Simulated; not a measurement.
**TiCo2: how settings move the results**

Aim, for TiCo2: sweep the SCF method.

Method: DFT r2SCAN, scalar-relativistic, plane waves, PAW.

3 further runs of the same task are left out: 1 for a broken database entry, 1 that didn't finish, 1 set aside as unsound or not needed. Runs told in other sessions of the task aren't counted.

### 1 The starting structure

The structure is cubic, space group Fd-3m (No. 227). The conventional cell has a = 6.704 Å, b = 6.704 Å, c = 6.704 Å, α = 90.00°, β = 90.00°, γ = 90.00°. Ti (site symmetry -43m) is surrounded by 12 Co at 2.78 Å and 4 Ti at 2.90 Å. Around Co (site symmetry -3m) lie 6 Co at 2.37 Å and 6 Ti at 2.78 Å.

Coordinates:

```xyz
6
Lattice="0.0000 3.3520 3.3520 3.3520 0.0000 3.3520 3.3520 3.3520 0.0000" Properties=species:S:1:pos:R:3 pbc="T T T"
Ti    3.3520    3.3520    3.3520
Ti    5.0280    5.0280    5.0280
Co    0.8380    0.8380    0.8380
Co    0.8380    2.5140    2.5140
Co    2.5140    2.5140    0.8380
Co    2.5140    0.8380    2.5140
```

The structure comes from the Crystallography Open Database; it is used as listed.

### 2 The base input

input.yaml reads:

```yaml
crystal:
  lattice:
    - [0.0, 3.352, 3.352]
    - [3.352, 0.0, 3.352]
    - [3.352, 3.352, 0.0]
  atoms:
    - { symbol: Ti, position: [0.5, 0.5, 0.5], spin: -0.75 }
    - { symbol: Ti, position: [0.75, 0.75, 0.75], spin: -0.75 }
    - { symbol: Co, position: [0.125, 0.125, 0.125], spin: 1.7 }
    - { symbol: Co, position: [0.625, 0.125, 0.125], spin: 1.7 }
    - { symbol: Co, position: [0.125, 0.125, 0.625], spin: 1.7 }
    - { symbol: Co, position: [0.125, 0.625, 0.125], spin: 1.7 }
basis:
  ecutwfc: 500
kpoints:
  mp_grid: { grid: [10, 10, 10] }
hamiltonian:
  xc: r2scan
scf:
  occupations: { method: gaussian, width: 0.1 }
output:
  forces: true
  stress: true
  eigenvalues: true
  populations: true
  write_density: true
  write_potential: true
  elf: true
  volumetric_format: npy
magnetization:
  spin_polarized: true
```

It was run beforehand and gave: -4256.0563 eV/atom at zero smearing, pressure -1.32 GPa, largest force 0.000 eV/Å, no gap on the mesh, site moments Ti -0.67 (×2), Co +1.55 (×4) μB, in 23 SCF cycles and 2.2 min.

### 3 SCF method: broyden

input.yaml reads:

```yaml
crystal:
  lattice:
    - [0.0, 3.352, 3.352]
    - [3.352, 0.0, 3.352]
    - [3.352, 3.352, 0.0]
  atoms:
    - { symbol: Ti, position: [0.5, 0.5, 0.5], spin: -0.73 }
    - { symbol: Ti, position: [0.75, 0.75, 0.75], spin: -0.73 }
    - { symbol: Co, position: [0.125, 0.125, 0.125], spin: 1.71 }
    - { symbol: Co, position: [0.625, 0.125, 0.125], spin: 1.71 }
    - { symbol: Co, position: [0.125, 0.125, 0.625], spin: 1.71 }
    - { symbol: Co, position: [0.125, 0.625, 0.125], spin: 1.71 }
basis:
  ecutwfc: 500
kpoints:
  mp_grid: { grid: [10, 10, 10] }
hamiltonian:
  xc: r2scan
scf:
  occupations: { method: gaussian, width: 0.1 }
  mixing: { algorithm: broyden }
  max_iter: 120
  lower_state_search: "off"
  initial_density: { chi_scale: 0, normalization: atom }
output:
  forces: true
  stress: true
  eigenvalues: true
  populations: true
magnetization:
  spin_polarized: true
```

Launch:

```console
dft run input.yaml --threads 1 --pin off --max-ram 2560MiB --backend cpu --events-out ev --progress --plain --runs-dir out
```

Log:

```text
Warning: RAYON_NUM_THREADS=1 ignored (pool sized by the plan → 1); use --threads N
Engine: dft, x86_64-unknown-linux-gnu
Pseudopotentials: kind: paw
Pseudopotential: Ti, paw, valence charge 12, recommended cutoff 500 eV (meta_gga), Ti.paw
Pseudopotential: Co, paw, valence charge 17, recommended cutoff 500 eV (meta_gga), Co.paw
Functional definition: r2SCAN
  parameter k0 = 0.174
  parameter k1 = 0.065
  parameter a1 = 4.9479
  exchange = r2scan_x(k0 = k0, k1 = k1, a1 = a1)
  correlation = r2scan_c
Crystal: 6 atoms, lattice volume = 75.326 Å³
Basis set: ecut = 500 eV, 1917 PW (Γ), exchange–correlation on 144×144×144 points (64 copies of the dense FFT grid, shifted against one another)
Bands: 61, of which v1, the nominal top of the filled ones, is band 46 counted from 1 (45 counted from 0)
Symmetry: 48 space group operations
Space group: Fd-3m (ITA 227), of the structure as read, at distance tolerance 4.2e-5 Å
Magnetic group: BNS 227.128 (UNI 1630), of the structure as read, at distance tolerance 4.2e-5 Å
k-points: 47 of 1000
Non-local potential: Ti, projectors of the file, l = 0: 3, l = 1: 2, l = 2: 3, l = 3: 1
Non-local potential: Co, projectors of the file, l = 0: 3, l = 1: 2, l = 2: 3, l = 3: 1
PAW form: soft (Blöchl's): semilocal exchange-correlation on the pseudo side does not see the compensation charge
PAW frozen core: Ti, regenerated for the run's functional (the file was generated under x = pbe(κ = 0.804, μ = 0.2195149727645171), c = pbe(β = 0.06672455060314922))
PAW frozen core: Co, regenerated for the run's functional (the file was generated under x = pbe(κ = 0.804, μ = 0.2195149727645171), c = pbe(β = 0.06672455060314922))
PAW one-centre angular grid: Ti, 590 points (default); XC on 160 Gauss nodes
PAW one-centre angular grid: Co, 590 points (default); XC on 160 Gauss nodes
Initial density: superposition of atomic densities (neutral atoms: chi_scale 0, normalization atom)
Starting moments: Σ|m| = 8.3 μB on 6 of 6 sites
Initial wavefunctions: pseudopotential atomic-orbital guess
Functional: x = r2scan, c = r2scan; τ floored in thin density (d = 2e-4 eV/Å³)
SCF iter   1: F=-25504.224457 eV  HF=-25539.401296 eV  |F-HF|=3.52e1  |Δ(HF+E_count)|=         —  Δρ=1.46e-1 (↑4.22e-2 ↓1.46e-1)  dr2=3.96e1  dr2_τ=4.32e-1  dr2_m=2.65e0  M=2.881 μB ∫|m|=4.669 μB  β_m=0.30  ethr=3.10e-3  ⟨swp⟩=4.8  Hψ=17207  notcnv=0  defer=37
preconditioner: auto → Kerker (q_TF=auto, 2.821 Å⁻¹)  [metal: Δε(μ)=0.002 eV  Ē_g=6.650 eV  σ=0.100 eV  W_gap=0.01  n_scr=26 (ndim 8)  ℏωp=28.4 eV  f_vac=0.000  D(μ)=7.31/eV (n_scr^D=88)]
spin=Collinear: Kerker preconditioning applied to the charge; magnetization (m = ρ↑ − ρ↓) channel mixes plain (no charge-response kernel on spin).
SCF iter   2: F=-25531.714300 eV  HF=-25536.582365 eV  |F-HF|=4.87e0  |Δ(HF+E_count)|=    2.82e0  Δρ=7.34e-2 (↑5.82e-2 ↓7.34e-2)  dr2=6.60e0  dr2_τ=9.65e-2  dr2_m=1.46e-1  M=4.073 μB ∫|m|=6.819 μB  β_m=1.00  ethr=3.10e-3  ⟨swp⟩=3.0  Hψ=10807  notcnv=0  defer=727  κ⁻¹=1.0e0(r=1)
SCF iter   3: F=-25532.965920 eV  HF=-25536.441309 eV  |F-HF|=3.48e0  |Δ(HF+E_count)|=   1.41e-1  Δρ=3.06e-2 (↑1.95e-2 ↓3.06e-2)  dr2=4.24e0  dr2_τ=5.96e-2  dr2_m=7.28e-2  M=3.475 μB ∫|m|=6.513 μB  β_m=0.30  ethr=3.10e-3  ⟨swp⟩=2.4  Hψ=8689  notcnv=0  defer=679  κ⁻¹=8.1e-3(r=2)
SCF iter   4: F=-25532.737131 eV  HF=-25536.280317 eV  |F-HF|=3.54e0  |Δ(HF+E_count)|=   1.61e-1  Δρ=5.74e-2 (↑1.67e-2 ↓5.74e-2)  dr2=4.28e0  dr2_τ=6.72e-2  dr2_m=3.57e-1  M=3.943 μB ∫|m|=7.893 μB  β_m=1.00  ethr=3.10e-3  ⟨swp⟩=3.1  Hψ=10027  notcnv=0  defer=618  κ⁻¹=8.6e-5(r=3)
SCF iter   5: F=-25531.697908 eV  HF=-25536.500069 eV  |F-HF|=4.80e0  |Δ(HF+E_count)|=   2.20e-1  Δρ=5.50e-2 (↑1.46e-2 ↓5.50e-2)  dr2=5.38e0  dr2_τ=4.99e-2  dr2_m=3.71e-1  M=3.375 μB ∫|m|=6.876 μB  β_m=0.30  ethr=3.10e-3  ⟨swp⟩=3.2  Hψ=10193  notcnv=0  defer=618  κ⁻¹=6.4e-5(r=4)
SCF iter   6: F=-25536.255384 eV  HF=-25536.152854 eV  |F-HF|=1.03e-1  |Δ(HF+E_count)|=   3.47e-1  Δρ=4.92e-3 (↑4.92e-3 ↓2.61e-3)  dr2=1.19e-2  dr2_τ=2.20e-2  dr2_m=4.20e-3  M=3.692 μB ∫|m|=7.668 μB  β_m=1.00  ethr=3.10e-3  ⟨swp⟩=2.1  Hψ=7725  notcnv=0  defer=628  κ⁻¹=5.0e-6(r=5)
SCF iter   7: F=-25536.190239 eV  HF=-25536.232677 eV  |F-HF|=4.24e-2  |Δ(HF+E_count)|=   7.98e-2  Δρ=1.16e-2 (↑2.25e-3 ↓1.16e-2)  dr2=1.15e-1  dr2_τ=8.03e-4  dr2_m=2.57e-2  M=3.764 μB ∫|m|=7.966 μB  β_m=1.00  ethr=1.29e-5  ⟨swp⟩=2.0  Hψ=10694  notcnv=0  defer=649  κ⁻¹=1.6e-6(r=6)
SCF iter   8: F=-25536.207943 eV  HF=-25536.249171 eV  |F-HF|=4.12e-2  |Δ(HF+E_count)|=   1.65e-2  Δρ=8.83e-3 (↑2.59e-3 ↓8.83e-3)  dr2=1.07e-1  dr2_τ=8.36e-4  dr2_m=8.39e-3  M=3.809 μB ∫|m|=8.130 μB  β_m=1.00  ethr=1.29e-5  ⟨swp⟩=2.0  Hψ=7324  notcnv=0  defer=632  κ⁻¹=1.0e-7(r=7)
SCF iter   9: F=-25536.110789 eV  HF=-25536.276507 eV  |F-HF|=1.66e-1  |Δ(HF+E_count)|=   2.73e-2  Δρ=1.17e-2 (↑4.41e-3 ↓1.17e-2)  dr2=2.32e-1  dr2_τ=1.21e-3  dr2_m=1.06e-2  M=3.874 μB ∫|m|=8.307 μB  β_m=1.00  ethr=1.29e-5  ⟨swp⟩=2.0  Hψ=6703  notcnv=0  defer=632  κ⁻¹=1.9e-8(r=8)
SCF iter  10: F=-25536.304037 eV  HF=-25536.279200 eV  |F-HF|=2.48e-2  |Δ(HF+E_count)|=   2.69e-3  Δρ=2.39e-3 (↑2.39e-3 ↓2.25e-3)  dr2=1.17e-2  dr2_τ=9.12e-4  dr2_m=4.43e-4  M=3.867 μB ∫|m|=8.282 μB  β_m=0.30  ethr=1.29e-5  ⟨swp⟩=2.0  Hψ=8076  notcnv=0  defer=632  κ⁻¹=1.0e-8(r=8)
SCF iter  11: F=-25536.283464 eV  HF=-25536.298583 eV  |F-HF|=1.51e-2  |Δ(HF+E_count)|=   1.94e-2  Δρ=5.49e-3 (↑2.16e-3 ↓5.49e-3)  dr2=4.23e-2  dr2_τ=2.47e-4  dr2_m=2.89e-3  M=3.914 μB ∫|m|=8.363 μB  β_m=1.00  ethr=1.28e-5  ⟨swp⟩=1.5  Hψ=6106  notcnv=0  defer=619  κ⁻¹=8.8e-9(r=8)
SCF iter  12: F=-25536.293961 eV  HF=-25536.307281 eV  |F-HF|=1.33e-2  |Δ(HF+E_count)|=   8.70e-3  Δρ=4.77e-3 (↑2.17e-3 ↓4.77e-3)  dr2=3.63e-2  dr2_τ=2.90e-4  dr2_m=1.55e-3  M=3.947 μB ∫|m|=8.415 μB  β_m=1.00  ethr=1.28e-5  ⟨swp⟩=1.9  Hψ=6210  notcnv=0  defer=619  κ⁻¹=6.4e-9(r=8)
SCF iter  13: F=-25536.278797 eV  HF=-25536.315392 eV  |F-HF|=3.66e-2  |Δ(HF+E_count)|=   8.11e-3  Δρ=5.85e-3 (↑2.87e-3 ↓5.85e-3)  dr2=5.92e-2  dr2_τ=3.49e-4  dr2_m=1.90e-3  M=3.985 μB ∫|m|=8.477 μB  β_m=1.00  ethr=1.28e-5  ⟨swp⟩=1.5  Hψ=6030  notcnv=0  defer=594  κ⁻¹=1.9e-8(r=8)
SCF iter  14: F=-25536.172838 eV  HF=-25536.327873 eV  |F-HF|=1.55e-1  |Δ(HF+E_count)|=   1.25e-2  Δρ=9.90e-3 (↑5.05e-3 ↓9.90e-3)  dr2=1.89e-1  dr2_τ=9.34e-4  dr2_m=4.63e-3  M=4.040 μB ∫|m|=8.586 μB  β_m=1.00  ethr=1.28e-5  ⟨swp⟩=1.9  Hψ=6439  notcnv=0  defer=586  κ⁻¹=1.4e-7(r=8)
SCF iter  15: F=-25536.232231 eV  HF=-25536.327765 eV  |F-HF|=9.55e-2  |Δ(HF+E_count)|=   1.08e-4  Δρ=6.80e-3 (↑5.45e-3 ↓6.80e-3)  dr2=1.21e-1  dr2_τ=1.03e-3  dr2_m=4.41e-4  M=4.060 μB ∫|m|=8.605 μB  β_m=1.20  ethr=1.28e-5  ⟨swp⟩=1.9  Hψ=6563  notcnv=0  defer=568
Mixer restart at iter 15: flushing history
spin-set hold released at iteration 15 (site moments' squared step at or under half its running peak, from the soft ceiling on): the magnetisation degrees of freedom join the quasi-Newton model from the next iteration; the mixer history was flushed
SCF iter  16: F=-25536.279562 eV  HF=-25536.329891 eV  |F-HF|=5.03e-2  |Δ(HF+E_count)|=   2.13e-3  Δρ=8.52e-3 (↑2.45e-3 ↓8.52e-3)  dr2=6.22e-2  dr2_τ=7.09e-4  dr2_m=8.64e-3  M=3.978 μB ∫|m|=8.448 μB  β_m=1.20  ethr=1.28e-5  ⟨swp⟩=2.6  Hψ=10352  notcnv=0  defer=535  κ⁻¹=1.0e0(r=1)
SCF iter  17: F=-25536.335387 eV  HF=-25536.330318 eV  |F-HF|=5.07e-3  |Δ(HF+E_count)|=   4.27e-4  Δρ=1.80e-3 (↑1.40e-3 ↓1.80e-3)  dr2=1.48e-3  dr2_τ=3.96e-5  dr2_m=2.57e-4  M=4.032 μB ∫|m|=8.503 μB  β_m=1.20  ethr=1.28e-5  ⟨swp⟩=2.0  Hψ=8260  notcnv=0  defer=524  κ⁻¹=7.2e-3(r=2)
SCF iter  18: F=-25536.337570 eV  HF=-25536.333066 eV  |F-HF|=4.50e-3  |Δ(HF+E_count)|=   2.75e-3  Δρ=1.61e-3 (↑1.12e-3 ↓1.61e-3)  dr2=1.16e-3  dr2_τ=2.28e-5  dr2_m=1.21e-4  M=4.054 μB ∫|m|=8.498 μB  β_m=1.20  ethr=1.60e-6  ⟨swp⟩=1.6  Hψ=6499  notcnv=0  defer=519  κ⁻¹=2.7e-4(r=3)
SCF iter  19: F=-25536.341968 eV  HF=-25536.338944 eV  |F-HF|=3.02e-3  |Δ(HF+E_count)|=   5.88e-3  Δρ=1.22e-3 (↑8.26e-4 ↓1.22e-3)  dr2=5.89e-4  dr2_τ=1.20e-5  dr2_m=3.60e-5  M=4.092 μB ∫|m|=8.478 μB  β_m=1.20  ethr=1.26e-6  ⟨swp⟩=2.0  Hψ=8515  notcnv=0  defer=519  κ⁻¹=3.4e-5(r=4)
SCF iter  20: F=-25536.346405 eV  HF=-25536.345616 eV  |F-HF|=7.89e-4  |Δ(HF+E_count)|=   6.67e-3  Δρ=8.66e-4 (↑5.07e-4 ↓8.66e-4)  dr2=4.19e-4  dr2_τ=6.17e-6  dr2_m=8.00e-5  M=4.135 μB ∫|m|=8.448 μB  β_m=1.20  ethr=6.40e-7  ⟨swp⟩=2.2  Hψ=10190  notcnv=0  defer=511  κ⁻¹=1.5e-5(r=5)
SCF iter  21: F=-25536.347376 eV  HF=-25536.346902 eV  |F-HF|=4.74e-4  |Δ(HF+E_count)|=   1.29e-3  Δρ=5.58e-4 (↑3.51e-4 ↓5.58e-4)  dr2=1.40e-4  dr2_τ=2.47e-6  dr2_m=2.82e-5  M=4.141 μB ∫|m|=8.435 μB  β_m=1.20  ethr=4.55e-7  ⟨swp⟩=2.0  Hψ=8693  notcnv=0  defer=505  κ⁻¹=1.3e-5(r=6)
SCF iter  22: F=-25536.348002 eV  HF=-25536.347837 eV  |F-HF|=1.65e-4  |Δ(HF+E_count)|=   9.35e-4  Δρ=2.78e-4 (↑2.20e-4 ↓2.78e-4)  dr2=2.87e-5  dr2_τ=8.62e-7  dr2_m=1.63e-5  M=4.142 μB ∫|m|=8.406 μB  β_m=1.20  ethr=1.53e-7  ⟨swp⟩=2.1  Hψ=8986  notcnv=0  defer=502  κ⁻¹=5.2e-6(r=7)
SCF iter  23: F=-25536.348192 eV  HF=-25536.348153 eV  |F-HF|=3.88e-5  |Δ(HF+E_count)|=   3.16e-4  Δρ=1.39e-4 (↑1.39e-4 ↓8.12e-5)  dr2=7.91e-6  dr2_τ=4.41e-7  dr2_m=3.55e-6  M=4.140 μB ∫|m|=8.377 μB  β_m=1.20  ethr=3.12e-8  ⟨swp⟩=2.6  Hψ=9922  notcnv=0  defer=508  κ⁻¹=2.0e-6(r=8)
SCF iter  24: F=-25536.348222 eV  HF=-25536.348206 eV  |F-HF|=1.58e-5  |Δ(HF+E_count)|=   5.37e-5  Δρ=8.22e-5 (↑8.22e-5 ↓6.35e-5)  dr2=1.75e-6  dr2_τ=8.18e-8  dr2_m=3.02e-6  M=4.140 μB ∫|m|=8.361 μB  β_m=1.20  ethr=8.60e-9  ⟨swp⟩=2.4  Hψ=9704  notcnv=0  defer=508  κ⁻¹=7.5e-6(r=8)
SCF iter  25: F=-25536.348227 eV  HF=-25536.348221 eV  |F-HF|=6.33e-6  |Δ(HF+E_count)|=   1.41e-5  Δρ=4.07e-5 (↑3.42e-5 ↓4.07e-5)  dr2=1.38e-6  dr2_τ=2.55e-8  dr2_m=6.25e-7  M=4.138 μB ∫|m|=8.356 μB  β_m=1.20  ethr=1.90e-9  ⟨swp⟩=2.0  Hψ=9595  notcnv=0  defer=508  κ⁻¹=2.0e-4(r=8)
SCF iter  26: F=-25536.348230 eV  HF=-25536.348229 eV  |F-HF|=9.34e-7  |Δ(HF+E_count)|=   8.81e-6  Δρ=4.29e-5 (↑1.75e-5 ↓4.29e-5)  dr2=2.01e-6  dr2_τ=1.56e-8  dr2_m=3.46e-7  M=4.138 μB ∫|m|=8.350 μB  β_m=1.20  ethr=1.50e-9  ⟨swp⟩=2.2  Hψ=9142  notcnv=0  defer=508  κ⁻¹=3.1e-5(r=8)
SCF iter  27: F=-25536.348232 eV  HF=-25536.348232 eV  |F-HF|=2.48e-8  |Δ(HF+E_count)|=   2.47e-6  Δρ=2.20e-5 (↑1.35e-5 ↓2.20e-5)  dr2=6.48e-7  dr2_τ=9.30e-9  dr2_m=1.05e-7  M=4.137 μB ∫|m|=8.347 μB  β_m=1.20  ethr=1.50e-9  ⟨swp⟩=2.0  Hψ=7359  notcnv=0  defer=508  κ⁻¹=5.4e-5(r=8)
SCF iter  28: F=-25536.348233 eV  HF=-25536.348233 eV  |F-HF|=6.40e-9  |Δ(HF+E_count)|=   7.56e-7  Δρ=9.29e-6 (↑9.29e-6 ↓9.06e-6)  dr2=9.13e-8  dr2_τ=2.92e-9  dr2_m=1.14e-9  M=4.138 μB ∫|m|=8.344 μB  ethr=1.09e-10  ⟨swp⟩=9.0  Hψ=26561  notcnv=0
SCF 1 converged in 28 iterations: F = -25536.348233 eV  dr2 = 9.13e-8
this state was not tested for a lower state beside it, because the mixer in use, unlike msr1, does not test its closes by its own steps (another_mixer; see scf.mixing.algorithm and scf.lower_state_search)
SCF converged after 28 iterations
Magnetization: 4.1375 μB (48.0688 up, 43.9312 down)
Absolute magnetization: 8.3456 μB (∫|ρ↑−ρ↓|, with the PAW one-centre terms)
Spin contamination: 1.2117 ħ² per cell (⟨S²⟩ above its minimum at these occupations)
Per-site moments (μB) at R_I (Å): [(-0.6651037721455052, 1.1464742744061027), (-0.665103772145505, 1.1464742744061027), (1.5542584428840491, 0.9777165463466391), (1.5542584428840502, 0.9777165463466391), (1.5542584428840511, 0.9777165463466391), (1.5542584428840498, 0.9777165463466391)]
Free energy (F): -25536.348233 eV
Harris-Foulkes:  -25536.348233 eV  (|F-HF|=6.40e-9)
Internal energy: -25536.327738 eV  (E = F + TS)
E sigma→0 (E₀):  -25536.337985 eV
Entropy (-TS):   -0.020495 eV (-3.416 meV/atom)
Fermi energy:    17.249667 eV
--- Per-component energies (eV) ---
  E_band       = -1452.065315
  E_kinetic    = 2367.434390
  E_local      = -14358.462695  (includes V_loc(G=0)·N_el)
  E_nonlocal   = 1827.353474
  E_hartree    = 6103.010024
  E_xc         = -820.306523
  E_vxc        = -1191.422863  (∫ρ·V_xc dr)
  E_paw        = -8202.780925  (= ΣΔE_a)
  E_vpaw       = -2380.743751  (= ΣTr[D̂ρ^β])
  E_aug_tail   = 0.000334  (compensation charges beyond the density's cutoff)
  E_vtau       = 77.745369  (kinetic-family band-sum trace: ∫τ·v_τ [+ j·A + Jᵃ·Aᵃ] dr)
  E_ewald      = -12450.888079
  E_core_change = -1.687739  (= ΣΔE_core)
  E_smearing   = -0.020495  (= −TS)
  E_closure    = 0.000000  (closes the sum)
  Σ components = -25536.348233   (vs F -25536.348233, Δ=0.00e0)
--- Forces (eV/Å), atoms counted from 1 ---
  atom   1  Ti     0.00000000     0.00000000     0.00000000
  atom   2  Ti     0.00000000     0.00000000     0.00000000
  atom   3  Co     0.00000000    -0.00000000     0.00000000
  atom   4  Co     0.00000000    -0.00000000     0.00000000
  atom   5  Co     0.00000000    -0.00000000    -0.00000000
  atom   6  Co     0.00000000    -0.00000000    -0.00000000
  max |Σ_I F_I| component: 2.60e-18 eV/Å
--- Stress (GPa, compression-positive) ---
       -1.322695      -0.000000       0.000000
       -0.000000      -1.322695       0.000000
       -0.000000       0.000000      -1.322695
  P = ⅓ Tr σ = -1.3227 GPa (-13.227 kbar)
--- Band table (eV; the first three rows and the last of 94) ---
  k-point 0 ↑: bands = ["-83.0242", "-82.9605", "-82.9605", "-82.9605", "-45.0331", "-44.8951", "-44.8951", "-44.8951", "-44.8533", "-44.8533", "-44.7033", "-44.7033", "-44.7033", "-44.5932", "-44.5932", "-44.5932", "-42.0172", "-41.9358", "-17.2486", "-17.2486", "-17.2486", "-17.0674", "-17.0674", "-17.0674", "8.5293", "11.4423", "12.0532", "12.0532", "12.0532", "12.8619", "12.8619", "12.8619", "13.1378", "13.1378", "14.7820", "14.7820", "14.8040", "14.8040", "14.8040", "15.1536", "15.1536", "15.1536", "15.9358", "15.9358", "16.4444", "16.4444", "16.4444", "16.5344", "16.5344", "16.5344", "18.1396", "18.1396", "18.1396", "18.2531", "19.9087", "19.9087", "22.9872", "22.9872", "22.9872", "25.0213", "25.0213"]
  k-point 1 ↑: bands = ["-83.0231", "-82.9616", "-82.9605", "-82.9605", "-45.0262", "-44.8931", "-44.8921", "-44.8921", "-44.8517", "-44.8517", "-44.7066", "-44.7066", "-44.7033", "-44.6025", "-44.5945", "-44.5945", "-42.0156", "-41.9373", "-17.2506", "-17.2506", "-17.2481", "-17.0685", "-17.0654", "-17.0654", "8.6444", "11.4913", "12.0625", "12.0874", "12.0874", "12.8319", "12.8901", "12.8901", "13.1609", "13.1609", "14.6893", "14.6893", "14.7847", "14.7847", "14.8000", "15.0387", "15.0898", "15.0898", "15.8727", "15.8727", "16.3278", "16.3278", "16.4038", "16.4443", "16.8724", "16.8724", "17.4617", "18.1063", "18.1063", "18.8929", "19.8906", "19.8906", "22.3693", "22.8836", "22.8836", "25.0904", "25.0904"]
  k-point 2 ↑: bands = ["-83.0198", "-82.9649", "-82.9605", "-82.9605", "-45.0080", "-44.8859", "-44.8851", "-44.8851", "-44.8456", "-44.8456", "-44.7167", "-44.7167", "-44.7033", "-44.6289", "-44.5977", "-44.5977", "-42.0109", "-41.9415", "-17.2557", "-17.2557", "-17.2475", "-17.0708", "-17.0602", "-17.0602", "8.9804", "11.6146", "12.0966", "12.1837", "12.1837", "12.7502", "12.9636", "12.9636", "13.2405", "13.2405", "14.4356", "14.4356", "14.7254", "14.7444", "14.7444", "14.7897", "14.9516", "14.9516", "15.6002", "15.6002", "15.8070", "16.4441", "16.6293", "16.6293", "17.0757", "17.2082", "17.2082", "18.0218", "18.0218", "19.4680", "19.8551", "19.8551", "21.3766", "22.5474", "22.5474", "24.8222", "24.8222"]
  k-point 46 ↓: bands = ["-80.5232", "-80.5232", "-80.4881", "-80.4881", "-42.7389", "-42.7389", "-42.4878", "-42.4878", "-42.3938", "-42.3938", "-42.3426", "-42.3426", "-42.3381", "-42.3381", "-42.2754", "-42.2754", "-42.2048", "-42.2048", "-18.0610", "-18.0610", "-17.9232", "-17.9232", "-17.7846", "-17.7846", "11.5441", "11.5441", "12.7269", "12.7269", "14.0587", "14.0587", "14.2556", "14.2556", "14.8181", "14.8181", "15.0833", "15.0833", "15.2470", "15.2470", "15.6265", "15.6265", "15.8244", "15.8244", "16.7028", "16.7028", "17.7809", "17.7809", "17.8458", "17.8458", "18.1075", "18.1075", "18.5078", "18.5078", "19.2373", "19.2373", "19.3097", "19.3097", "19.5461", "19.5461", "22.9901", "22.9901", "26.2648"]
--- Löwdin populations: 6 sites ---
  site symbol       q [e]    m [muB]
     0     Ti     11.8268    -0.8272
     1     Ti     11.8268    -0.8272
     2     Co     16.7684     1.5362
     3     Co     16.7684     1.5362
     4     Co     16.7684     1.5362
     5     Co     16.7684     1.5362
  spilling = 0.013833 (of n_electrons = 92.000000)
```

It took 1.9 min on 1 thread of Intel Xeon at 2.70GHz, shared host; peak memory 0.84 GiB.

Read-out: -4256.0563 eV/atom at zero smearing, pressure -1.32 GPa and no gap on the mesh. Site moments in spheres: Ti -0.67 (×2), Co +1.55 (×4) μB; cell moment 4.14 μB. The log warns that the state wasn't tested for a lower one.

[end of part 1 of 4]
